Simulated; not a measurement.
# Ge3Sb2Te6: Ta on a Ge site, part 2 of 4

Aim: put Ta on a Ge site into a supercell of Ge3Sb2Te6, relax it, and see where its spin, its levels and any extra charge sit.

DFT PBE, scalar-relativistic, plane waves, PAW.

## 3. Relaxing the defect cell

Atoms within 3.2 Å of the site are nudged at random by about 0.03 Å and given small starting moments, so that symmetry and spin can break.

Changes to input.yaml since step 2:

```diff
@@ -6,3 +6,3 @@
   atoms:
-    - { symbol: Ge, position: [0.330194, 0.830194, 0.171357] }
+    - { symbol: Ta, position: [0.3285255895, 0.8346472864, 0.1703278018], spin: 0.5 }
     - { symbol: Ge, position: [0.830194, 0.330194, 0.171357] }
@@ -26,7 +26,7 @@
     - { symbol: Sb, position: [0.084939, 0.084939, 0.667092] }
-    - { symbol: Te, position: [0.088212, 0.088212, 0.167599] }
-    - { symbol: Te, position: [0.588212, 0.588212, 0.167599] }
+    - { symbol: Te, position: [0.0859973772, 0.0812483007, 0.167585045], spin: 0.5 }
+    - { symbol: Te, position: [0.5929531471, 0.5887067939, 0.1669989113], spin: 0.5 }
     - { symbol: Te, position: [0.088212, 0.588212, 0.667599] }
     - { symbol: Te, position: [0.588212, 0.088212, 0.667599] }
-    - { symbol: Te, position: [0.5, 0.0, 0.0] }
+    - { symbol: Te, position: [0.503063559, -0.0047226254, -0.0017301457], spin: 0.5 }
     - { symbol: Te, position: [0.0, 0.5, 0.0] }
@@ -39,6 +39,6 @@
     - { symbol: Te, position: [0.75, 0.25, 0.0] }
-    - { symbol: Te, position: [0.25, 0.75, 0.0] }
+    - { symbol: Te, position: [0.2442825667, 0.7497631046, 0.0002950293], spin: 0.5 }
     - { symbol: Te, position: [0.75, 0.75, 0.5] }
     - { symbol: Te, position: [0.25, 0.25, 0.5] }
-    - { symbol: Te, position: [0.411788, 0.911788, 0.332401] }
+    - { symbol: Te, position: [0.4095902127, 0.9122960846, 0.3360890121], spin: 0.5 }
     - { symbol: Te, position: [0.911788, 0.411788, 0.332401] }
@@ -46,3 +46,3 @@
     - { symbol: Te, position: [0.911788, 0.911788, 0.832401] }
-    - { symbol: Te, position: [0.170511, 0.67051, 0.334699] }
+    - { symbol: Te, position: [0.1748934962, 0.6669486899, 0.3370725295], spin: 0.5 }
     - { symbol: Te, position: [0.67051, 0.170511, 0.334699] }
@@ -50,2 +50,4 @@
     - { symbol: Te, position: [0.670511, 0.670511, 0.834699] }
+magnetization:
+  spin_polarized: true
 basis:
@@ -63,5 +65,10 @@
   stress: false
-  eigenvalues: true
+  eigenvalues: false
   bader: false
-  write_density: true
+  write_density: false
   volumetric_format: npy
+  populations: true
+relax:
+  adjacent_minimum: "off"
+  max_steps: 30
+  f_tol: 0.05
```

Run with:

```console
$ dft run input.yaml --threads 8 --pin off --max-ram 16384MiB --backend cpu --events-out ev --progress --plain --runs-dir out
```

Standard output:

```text
settings of this run that can trade accuracy for cost: output.eigenvalues: false. Do not mix this run's numbers with those of runs without the same settings; the input reference describes each key
Warning: RAYON_NUM_THREADS=8 ignored (pool sized by the plan → 8); use --threads N
Engine: dft, aarch64-unknown-linux-gnu
Pseudopotentials: kind: paw
Pseudopotential: Ta, paw, valence charge 13, recommended cutoff 420 eV (normal), Ta.paw
Pseudopotential: Ge, paw, valence charge 14, recommended cutoff 420 eV (normal), Ge.paw
Pseudopotential: Sb, paw, valence charge 15, recommended cutoff 420 eV (normal), Sb.paw
Pseudopotential: Te, paw, valence charge 16, recommended cutoff 420 eV (normal), Te.paw
Functional definition: PBE
  parameter kappa = 0.804
  parameter beta = 0.06672455060314922
  exchange = pbe_x(kappa = kappa, mu = beta*pi^2/3)
  correlation = pbe_c(beta = beta)
Crystal: 44 atoms, lattice volume = 1348.234 Å³
Basis set: ecut = 420 eV, 26395 PW (Γ), exchange–correlation on 144×144×192 points (8 copies of the dense FFT grid, shifted against one another)
Bands: 405, of which v1, the nominal top of the filled ones, is band 336 counted from 1 (335 counted from 0)
Symmetry: 1 space group operations
Space group: P1 (ITA 1), of the structure as read, at distance tolerance 1.1e-4 Å
Magnetic group: BNS 1.1 (UNI 1), of the structure as read, at distance tolerance 1.1e-4 Å
k-points: 1
Non-local potential: Ta, projectors of the file, l = 0: 3, l = 1: 2, l = 2: 2, l = 3: 1
Non-local potential: Ge, projectors of the file, l = 0: 2, l = 1: 2, l = 2: 3, l = 3: 1
Non-local potential: Sb, projectors of the file, l = 0: 2, l = 1: 2, l = 2: 2, l = 3: 2
Non-local potential: Te, projectors of the file, l = 0: 2, l = 1: 2, l = 2: 2, l = 3: 2
PAW form: soft (Blöchl's): semilocal exchange-correlation on the pseudo side does not see the compensation charge
PAW one-centre angular grid: Ta, 590 points (default); XC on 64 Gauss nodes
PAW one-centre angular grid: Ge, 590 points (default); XC on 64 Gauss nodes
PAW one-centre angular grid: Sb, 590 points (default); XC on 64 Gauss nodes
PAW one-centre angular grid: Te, 590 points (default); XC on 64 Gauss nodes
Initial density: superposition of atomic densities (chi_scale 0.1, normalization cell, long waves kept (reshape's long-wave potential 0.20 eV rms))
Starting moments: Σ|m| = 3.5 μB on 7 of 44 sites
Initial wavefunctions: pseudopotential atomic-orbital guess
Functional: x = pbe(κ = 0.804, μ = 0.2195149727645171), c = pbe(β = 0.06672455060314922)
SCF iter   1: F=—  HF=-276571.829864 eV  |F-HF|=—  |Δ(HF+E_count)|=         —  Δρ=1.18e-2 (↑1.18e-2 ↓1.09e-2)  dr2=3.67e1  dr2_m=1.22e-1  M=1.451 μB ∫|m|=1.725 μB  β_m=0.30  ethr=3.10e-3  ⟨swp⟩=6.0  Hψ=3434  notcnv=0  defer=18
Mixer restart at iter 1: flushing history
preconditioner: auto → Kerker (q_TF=auto, 2.429 Å⁻¹)  [metal: Δε(μ)=0.034 eV  Ē_g=8.185 eV  σ=0.050 eV  W_gap=0.36  n_scr=320 (ndim 8)  ℏωp=15.4 eV  f_vac=0.032  D(μ)=27.65/eV (n_scr^D=158)]
spin=Collinear: Kerker preconditioning applied to the charge; magnetization (m = ρ↑ − ρ↓) channel mixes plain (no charge-response kernel on spin).
SCF iter   2: F=—  HF=-276571.683246 eV  |F-HF|=—  |Δ(HF+E_count)|=   1.47e-1  Δρ=9.05e-3 (↑9.05e-3 ↓8.38e-3)  dr2=2.44e1  dr2_m=9.23e-2  M=1.417 μB ∫|m|=1.770 μB  β_m=0.64  ethr=3.10e-3  ⟨swp⟩=1.5  Hψ=934  notcnv=0  defer=39
preconditioner: auto → Resta (q_TF=auto, 2.429 Å⁻¹)  ε∞=4.6  [insulator: Δε(μ)=0.050 eV  Ē_g=8.177 eV  σ=0.050 eV  W_gap=0.51  n_scr=320 (ndim 8)  ℏωp=15.4 eV  f_vac=0.033  D(μ)=21.63/eV (n_scr^D=106)  ε∞_Penn≈4.6]
spin=Collinear: Resta preconditioning applied to the charge; magnetization (m = ρ↑ − ρ↓) channel mixes plain (no charge-response kernel on spin).
SCF iter   3: F=—  HF=-276569.151420 eV  |F-HF|=—  |Δ(HF+E_count)|=    2.53e0  Δρ=6.05e-3 (↑6.05e-3 ↓5.61e-3)  dr2=1.05e1  dr2_m=6.87e-2  M=1.230 μB ∫|m|=1.650 μB  β_m=0.57  ethr=3.10e-3  ⟨swp⟩=3.0  Hψ=1259  notcnv=0  defer=124
SCF iter   4: F=—  HF=-276569.783585 eV  |F-HF|=—  |Δ(HF+E_count)|=   6.32e-1  Δρ=3.85e-3 (↑3.85e-3 ↓3.47e-3)  dr2=2.29e0  dr2_m=4.20e-2  M=1.591 μB ∫|m|=1.863 μB  β_m=0.62  ethr=1.57e-3  ⟨swp⟩=3.0  Hψ=945  notcnv=0  defer=119
SCF iter   5: F=—  HF=-276570.050408 eV  |F-HF|=—  |Δ(HF+E_count)|=   2.67e-1  Δρ=2.15e-3 (↑1.79e-3 ↓2.15e-3)  dr2=7.39e-1  dr2_m=2.22e-2  M=2.316 μB ∫|m|=2.455 μB  β_m=0.59  ethr=3.41e-4  ⟨swp⟩=3.0  Hψ=1263  notcnv=0  defer=119
SCF iter   6: F=—  HF=-276570.094137 eV  |F-HF|=—  |Δ(HF+E_count)|=   4.37e-2  Δρ=1.67e-3 (↑1.67e-3 ↓1.11e-3)  dr2=4.26e-1  dr2_m=1.36e-2  M=2.383 μB ∫|m|=2.645 μB  β_m=0.51  ethr=1.10e-4  ⟨swp⟩=2.0  Hψ=1259  notcnv=0  defer=119
SCF iter   7: F=—  HF=-276570.120345 eV  |F-HF|=—  |Δ(HF+E_count)|=         —  Δρ=2.37e-3 (↑2.37e-3 ↓1.10e-3)  dr2=1.32e-1  dr2_m=3.28e-2  M=2.820 μB ∫|m|=3.261 μB  β_m=0.51  ethr=6.35e-5  ⟨swp⟩=3.0  Hψ=894  notcnv=0  defer=116
SCF iter   8: F=—  HF=-276570.142964 eV  |F-HF|=—  |Δ(HF+E_count)|=         —  Δρ=1.30e-3 (↑1.30e-3 ↓7.50e-4)  dr2=3.04e-2  dr2_m=1.16e-2  M=2.969 μB ∫|m|=3.506 μB  β_m=0.51  ethr=1.97e-5  ⟨swp⟩=2.5  Hψ=1434  notcnv=0  defer=115
SCF iter   9: F=—  HF=-276570.148859 eV  |F-HF|=—  |Δ(HF+E_count)|=   5.89e-3  Δρ=7.37e-4 (↑7.37e-4 ↓4.60e-4)  dr2=8.12e-3  dr2_m=3.89e-3  M=2.985 μB ∫|m|=3.587 μB  β_m=0.76  ethr=4.53e-6  ⟨swp⟩=2.0  Hψ=1370  notcnv=0  defer=115
SCF iter  10: F=—  HF=-276570.153400 eV  |F-HF|=—  |Δ(HF+E_count)|=   4.54e-3  Δρ=1.96e-4 (↑1.96e-4 ↓1.20e-4)  dr2=2.02e-3  dr2_m=2.30e-4  M=2.995 μB ∫|m|=3.695 μB  β_m=0.73  ethr=1.21e-6  ⟨swp⟩=2.0  Hψ=1481  notcnv=0  defer=115
SCF iter  11: F=—  HF=-276570.153596 eV  |F-HF|=—  |Δ(HF+E_count)|=   1.96e-4  Δρ=7.84e-5 (↑7.84e-5 ↓3.47e-5)  dr2=3.58e-4  dr2_m=2.20e-5  M=2.996 μB ∫|m|=3.722 μB  β_m=0.76  ethr=3.01e-7  ⟨swp⟩=2.0  Hψ=1360  notcnv=0  defer=115
SCF iter  12: F=—  HF=-276570.153637 eV  |F-HF|=—  |Δ(HF+E_count)|=   4.14e-5  Δρ=3.03e-5 (↑3.03e-5 ↓1.69e-5)  dr2=7.41e-5  dr2_m=3.03e-6  M=2.996 μB ∫|m|=3.731 μB  β_m=0.88  ethr=5.34e-8  ⟨swp⟩=2.0  Hψ=1481  notcnv=0  defer=115
SCF iter  13: F=-276570.153617 eV  HF=-276570.153644 eV  |F-HF|=2.70e-5  |Δ(HF+E_count)|=   7.37e-6  Δρ=1.42e-5 (↑1.42e-5 ↓8.67e-6)  dr2=2.86e-5  dr2_m=3.87e-7  M=2.996 μB ∫|m|=3.730 μB  ethr=9.31e-9  ⟨swp⟩=1.5  Hψ=2300  notcnv=0
SCF 1 converged in 13 iterations: F = -276570.153617 eV  dr2 = 2.86e-5
relax step   1: F+E_penalty+E_count = -276570.15361741 eV  Δ(F+E_penalty+E_count) = +0.000e0 eV  max|allowed force component| = 1.027e0 eV/Å  Δτ_max = 0.0000 Å  (13 SCF iters, dr2 threshold 6.25e-5 eV, accepted)
[... 16 lines left out ...]
relax step   2: F+E_penalty+E_count = -276571.10832619 eV  Δ(F+E_penalty+E_count) = -9.547e-1 eV  max|allowed force component| = 5.991e-1 eV/Å  Δτ_max = 0.1949 Å  (9 SCF iters, dr2 threshold 6.59e-5 eV, accepted)
[... 44 lines left out ...]
relax step   5: F+E_penalty+E_count = -276571.64389530 eV  Δ(F+E_penalty+E_count) = -1.151e-1 eV  max|allowed force component| = 2.081e-1 eV/Å  Δτ_max = 0.1955 Å  (10 SCF iters, dr2 threshold 4.82e-5 eV, accepted)
[... 67 lines left out ...]
relax step  10: F+E_penalty+E_count = -276572.03483272 eV  Δ(F+E_penalty+E_count) = -3.056e-2 eV  max|allowed force component| = 9.313e-2 eV/Å  Δτ_max = 0.0662 Å  (8 SCF iters, dr2 threshold 3.95e-6 eV, accepted)
[... 60 lines left out ...]
relax step  15: F+E_penalty+E_count = -276572.22779463 eV  Δ(F+E_penalty+E_count) = -2.116e-2 eV  max|allowed force component| = 1.508e-1 eV/Å  Δτ_max = 0.0795 Å  (8 SCF iters, dr2 threshold 7.03e-6 eV, accepted)
[... 62 lines left out ...]
relax step  20: F+E_penalty+E_count = -276572.33765038 eV  Δ(F+E_penalty+E_count) = -3.303e-2 eV  max|allowed force component| = 5.918e-2 eV/Å  Δτ_max = 0.0761 Å  (6 SCF iters, dr2 threshold 4.22e-5 eV, accepted)
[... 26 lines left out ...]
relax step  22: F+E_penalty+E_count = -276572.35124676 eV  Δ(F+E_penalty+E_count) = -5.228e-3 eV  max|allowed force component| = 3.938e-2 eV/Å  Δτ_max = 0.0282 Å  (9 SCF iters, accepted)
SCF converged after 9 iterations
Magnetization: 0.9887 μB (335.9943 up, 335.0057 down)
Absolute magnetization: 1.3006 μB (∫|ρ↑−ρ↓|, with the PAW one-centre terms)
Spin contamination: 0.0089 ħ² per cell (⟨S²⟩ above its minimum at these occupations)
Per-site moments (μB) at R_I (Å): [(0.1472711542305281, 1.1352444944490743), (-0.00021769165992447647, 1.1653159512909705), (0.015377536860952687, 1.1676394971154824), (0.012392847653429427, 1.178123925229093), (0.0038079487255820517, 1.146454041096879), (0.0009465251583363201, 1.127892503786438), (0.0011235588819151292, 1.1460626074539537), (-0.0004868588528264672, 1.1398635584155894), (-0.0005099635699504349, 1.1318385365931787), (-0.0007115290705263498, 1.1619459353023072), (0.0007059467692377692, 1.1750411721755494), (-0.0011693872200730503, 1.1364668640998568), (0.004622148218410149, 1.1685995050019617), (0.01459534425782918, 1.169811847110883), (0.11580367860024783, 1.2142791057238227), (0.10157667605871061, 1.2021385779661184), (0.013793767844114947, 1.2048232482256025), (-0.0005763564461919354, 1.1499577356914177), (0.023438019104054946, 1.1979508952133613), (0.019325905389065166, 1.1970369055542625), (-0.0046681013922020296, 1.1563443418352175), (-0.0009217170704422903, 1.1628001163803492), (0.014186784485159813, 1.1702322011098967), (0.03826959910820691, 1.1745731165192153), (-0.008536994802387683, 1.1368525862492773), (-0.006550000157483806, 1.146454041096879), (-0.0022288488467603817, 1.1467970363277722), (-0.002796621977281339, 1.1566222927342618), (-5.615552915336082e-5, 1.1318385365931787), (-0.0023927303823538014, 1.127892503786438), (0.011936289800371041, 1.1959451696123773), (0.018707161630974883, 1.1364668640998568), (0.002246088067670032, 1.2048232482256025), (-0.0023471282298074495, 1.1352444944490743), (-0.0014093904824170086, 1.1685995050019617), (-0.0016346589712424484, 1.169811847110883), (-0.00478823777498159, 1.1504891080721118), (-0.003329814735678497, 1.1398635584155894), (-0.0005166933433086642, 1.1612030363648849), (-0.0003023557282325845, 1.1750411721755494), (-0.002213100690629221, 1.1460626074539537), (-0.0012169316445264108, 1.156425292597881), (0.02472830149194398, 1.1676394971154824), (0.03218009337191522, 1.183381958913965)]
Free energy (F): -276572.351247 eV
Harris-Foulkes:  -276572.351247 eV  (|F-HF|=3.73e-8)
Internal energy: -276572.350106 eV  (E = F + TS)
E sigma→0 (E₀):  -276572.350677 eV
Entropy (-TS):   -0.001140 eV (-0.026 meV/atom)
Fermi energy:    8.860579 eV
--- Per-component energies (eV) ---
  E_band       = -9658.666275
  E_kinetic    = 7547.303742
  E_local      = -73693.982744  (includes V_loc(G=0)·N_el)
  E_nonlocal   = 14.618981
  E_hartree    = 38579.775876
  E_xc         = -5132.366024
  E_vxc        = -4170.379622  (∫ρ·V_xc dr)
  E_paw        = -179052.245626  (= ΣΔE_a)
  E_vpaw       = -16515.780901  (= ΣTr[D̂ρ^β])
  E_aug_tail   = -0.000910  (compensation charges beyond the density's cutoff)
  E_ewald      = -64835.453402
  E_smearing   = -0.001140  (= −TS)
  E_closure    = -0.000000  (closes the sum)
  Σ components = -276572.351247   (vs F -276572.351247, Δ=0.00e0)
--- Forces (eV/Å), atoms counted from 1 ---
  atom   1  Ta    -0.01626468    -0.00160244     0.01235565
  atom   2  Ge     0.00521048     0.00355465    -0.01364268
  atom   3  Ge     0.00541663    -0.00588791    -0.00205110
  atom   4  Ge     0.00930431    -0.00672477     0.00857637
  atom   5  Ge    -0.00093018     0.01726352    -0.02266228
  atom   6  Ge    -0.00569021    -0.03938356     0.01625268
  atom   7  Ge     0.00776969    -0.01166783    -0.00168313
  atom   8  Ge     0.01208062    -0.00277543     0.00802407
  atom   9  Ge    -0.00024243    -0.00040873    -0.00286994
  atom  10  Ge    -0.00155641    -0.00230226    -0.00855350
  atom  11  Ge    -0.00223150    -0.00672812     0.00131064
  atom  12  Ge    -0.01463153    -0.00698982    -0.00821034
  atom  13  Sb    -0.00174102    -0.01098760    -0.00555568
  atom  14  Sb    -0.02294330    -0.01068368    -0.01533813
  atom  15  Sb     0.00136273    -0.01125814    -0.00486172
  atom  16  Sb    -0.00017782    -0.02008576    -0.00353474
  atom  17  Sb     0.00371765     0.00101050     0.01533212
  atom  18  Sb     0.00965776     0.01646439     0.00635879
  atom  19  Sb    -0.00032807     0.00109024     0.00233996
  atom  20  Sb     0.00353453    -0.00640857    -0.01051907
  atom  21  Te     0.00125737     0.00663928     0.00343148
  atom  22  Te    -0.00088432    -0.00950687     0.00603645
  atom  23  Te    -0.00319361     0.00740230     0.00315093
  atom  24  Te     0.00575714     0.01151407     0.01200856
  atom  25  Te     0.00728692    -0.01475200    -0.01506454
  atom  26  Te     0.00003398    -0.00818798     0.00969903
  atom  27  Te    -0.00601721    -0.00316461     0.00821296
  atom  28  Te    -0.00025516    -0.00322551     0.00402372
  atom  29  Te     0.00177397     0.01302691     0.00660593
  atom  30  Te     0.00542427     0.01872525    -0.01271727
  atom  31  Te     0.00031334    -0.00380547     0.00114703
  atom  32  Te    -0.00214869    -0.00184134    -0.00300862
  atom  33  Te     0.00809570     0.01202871     0.00658636
  atom  34  Te    -0.00234269    -0.00328571     0.00066090
  atom  35  Te     0.00649760    -0.00014673    -0.00479247
  atom  36  Te     0.00188237    -0.00028411     0.00062264
  atom  37  Te    -0.00608991     0.00870957    -0.00473116
  atom  38  Te    -0.01431583    -0.00233987     0.00579446
  atom  39  Te    -0.00346781     0.00231271     0.00181484
  atom  40  Te     0.00337243     0.00908174    -0.00448372
  atom  41  Te     0.01370893     0.01443888     0.00420011
  atom  42  Te    -0.00383014     0.01446457    -0.00403241
  atom  43  Te    -0.00154013     0.02360996     0.00645161
  atom  44  Te    -0.00265694     0.01309155    -0.00268808
  max |Σ_I F_I| component: 2.12e-5 eV/Å
--- Relaxed structure (22 steps of the walk, 21 accepted, 0 SCFs on fresh bases) ---
  F+E_penalty+E_count = -276572.35124676 eV   max|allowed force component| = 3.938e-2 eV/Å
  atoms:
    - { symbol: Ta, position: [0.33248485017257057, 0.8279932853039318, 0.16192047253818928] }
    - { symbol: Ge, position: [0.8292936713043801, 0.32916986763930467, 0.171786417010105] }
    - { symbol: Ge, position: [0.31555099735148384, 0.3277551119317901, 0.671407364019607] }
    - { symbol: Ge, position: [0.8295231385090825, 0.8215500701920296, 0.683770549300379] }
    - { symbol: Ge, position: [0.2594378350806884, 0.2296223133533283, 0.02151161281081615] }
    - { symbol: Ge, position: [0.7732443366780426, 0.7377912216082607, 0.05185629196523622] }
    - { symbol: Ge, position: [0.2290643801467216, 0.7412861148442432, 0.47604786486065653] }
    - { symbol: Ge, position: [0.7515024824132435, 0.28244627855514204, 0.4709222974595925] }
    - { symbol: Ge, position: [0.15981520024906587, 0.2097322085814729, 0.3100363438377628] }
    - { symbol: Ge, position: [0.6561646296749526, 0.6975535565680726, 0.32409921476234366] }
    - { symbol: Ge, position: [0.18002348984297706, 0.681394650045952, 0.8046063721819996] }
    - { symbol: Ge, position: [0.6827409922565523, 0.18716320957623744, 0.8042639548382309] }
    - { symbol: Sb, position: [0.8907293768415411, 0.9152788814999616, 0.3766932223681398] }
    - { symbol: Sb, position: [0.3902309974178, 0.41403285476562546, 0.3624608163423861] }
    - { symbol: Sb, position: [0.9069623776972566, 0.4069709360903803, 0.8308603515633788] }
    - { symbol: Sb, position: [0.4394950305359647, 0.9375431175080324, 0.7989907232555886] }
    - { symbol: Sb, position: [0.5617233842656479, 0.1067273882860541, 0.15817203808789274] }
    - { symbol: Sb, position: [0.032132825591883185, 0.6024459175559973, 0.12488940041974242] }
    - { symbol: Sb, position: [0.5693551837157074, 0.5785743129046875, 0.700444526878243] }
    - { symbol: Sb, position: [0.06894146898588649, 0.06921447278774939, 0.6980063461409974] }
    - { symbol: Te, position: [0.10426620825451592, 0.06996550027015293, 0.1699995955420867] }
    - { symbol: Te, position: [0.5867150505019356, 0.5899391488766376, 0.17298506549343717] }
    - { symbol: Te, position: [0.09963277000563342, 0.5752728888201949, 0.6629432132167936] }
    - { symbol: Te, position: [0.6284328340553268, 0.08054943275105297, 0.6526863535139682] }
    - { symbol: Te, position: [0.5020899445042151, -0.03293167732911581, 0.016095187321521223] }
    - { symbol: Te, position: [0.052605878891163665, 0.4652327116254118, -0.030443542667697693] }
    - { symbol: Te, position: [0.5098801356895994, 0.49119674280006026, 0.502995423643049] }
    - { symbol: Te, position: [0.01477879123210507, -0.023483927184308973, 0.5135603397366327] }
    - { symbol: Te, position: [0.3127256033693606, 0.36123931430347705, 0.1606701893489632] }
    - { symbol: Te, position: [0.8078640737461369, 0.8752933551531957, 0.18320118800218044] }
    - { symbol: Te, position: [0.3518808609341394, 0.837725081548482, 0.6542537145476826] }
    - { symbol: Te, position: [0.8459915502061514, 0.33266301516729313, 0.6579432222099229] }
    - { symbol: Te, position: [0.7133087758156222, 0.2830112899065705, 0.003950829776971421] }
    - { symbol: Te, position: [0.25427168709422976, 0.7455225869547925, 0.016657986363349253] }
    - { symbol: Te, position: [0.7458836356354641, 0.7326779296460413, 0.5131803843312143] }
    - { symbol: Te, position: [0.24695580278837997, 0.23177226662433215, 0.5021305487516662] }
    - { symbol: Te, position: [0.40282190321154276, 0.9000506289867707, 0.3193257591149423] }
    - { symbol: Te, position: [0.9215717246914681, 0.42725422699330073, 0.3306963793077955] }
    - { symbol: Te, position: [0.4230826583834906, 0.37988139813413657, 0.8292429067510586] }
    - { symbol: Te, position: [0.9247780539740305, 0.8829020639775615, 0.845864950365564] }
    - { symbol: Te, position: [0.17545012531657644, 0.6692429375540045, 0.3120512180636883] }
    - { symbol: Te, position: [0.6778823463368071, 0.17501870305583306, 0.3330701085033118] }
    - { symbol: Te, position: [0.17270361865080897, 0.16572731980824917, 0.833793253211264] }
    - { symbol: Te, position: [0.66639626637985, 0.6700009266576227, 0.8433827282093501] }
--- Löwdin populations: 44 sites ---
  site symbol       q [e]    m [muB]
     0     Ta     12.6668     0.2427
     1     Ge     14.0451     0.0006
     2     Ge     14.0835     0.0254
     3     Ge     14.0733     0.0157
     4     Ge     14.1175     0.0077
     5     Ge     14.1588     0.0034
     6     Ge     14.0837     0.0016
     7     Ge     14.1010    -0.0007
     8     Ge     14.0636    -0.0011
     9     Ge     14.0488    -0.0008
    10     Ge     14.0662     0.0023
    11     Ge     14.0871    -0.0031
    12     Sb     14.7113     0.0098
    13     Sb     14.7243     0.0323
    14     Sb     14.7813     0.2187
    15     Sb     14.7839     0.1999
    16     Sb     14.7344     0.0260
    17     Sb     14.8221    -0.0001
    18     Sb     14.7418     0.0421
    19     Sb     14.7482     0.0311
    20     Te     15.9595    -0.0102
    21     Te     15.9480    -0.0030
    22     Te     15.9119     0.0195
    23     Te     15.8952     0.0621
    24     Te     16.0210    -0.0166
    25     Te     15.9479    -0.0131
    26     Te     15.9853    -0.0050
    27     Te     15.9856    -0.0057
    28     Te     15.9578     0.0002
    29     Te     15.9750    -0.0055
    30     Te     15.9670     0.0140
    31     Te     15.9102     0.0303
    32     Te     16.1455     0.0021
    33     Te     16.1860    -0.0046
    34     Te     16.1387    -0.0023
    35     Te     16.1344    -0.0031
    36     Te     15.9830    -0.0096
    37     Te     15.8774    -0.0059
    38     Te     15.8785    -0.0024
    39     Te     15.8839    -0.0007
    40     Te     16.0123    -0.0064
    41     Te     15.9261    -0.0030
    42     Te     15.9399     0.0303
    43     Te     15.9635     0.0416
  spilling = 0.002718 (of n_electrons = 671.000000)
settings of this run that can trade accuracy for cost: output.eigenvalues: false. Do not mix this run's numbers with those of runs without the same settings; the input reference describes each key
```

Wall time 6.7 min (8 threads of Arm Neoverse V1, shared host); peak memory 3.2 GiB.

```csv
step,energy from step 1 (eV),largest force component (eV/Å)
1,0.000,1.027
2,-0.955,0.599
3,-1.239,0.429
4,-1.375,0.307
5,-1.490,0.208
6,-1.584,0.175
7,-1.707,0.260
8,-1.784,0.174
9,-1.851,0.105
10,-1.881,0.093
11,-1.920,0.128
12,-1.952,0.194
13,-2.005,0.138
14,-2.053,0.118
15,-2.074,0.151
16,-2.096,0.074
17,-2.131,0.124
18,-2.117,0.297
19,-2.151,0.205
20,-2.184,0.059
21,-2.192,0.077
22,-2.198,0.039
```

[end of part 2 of 4]
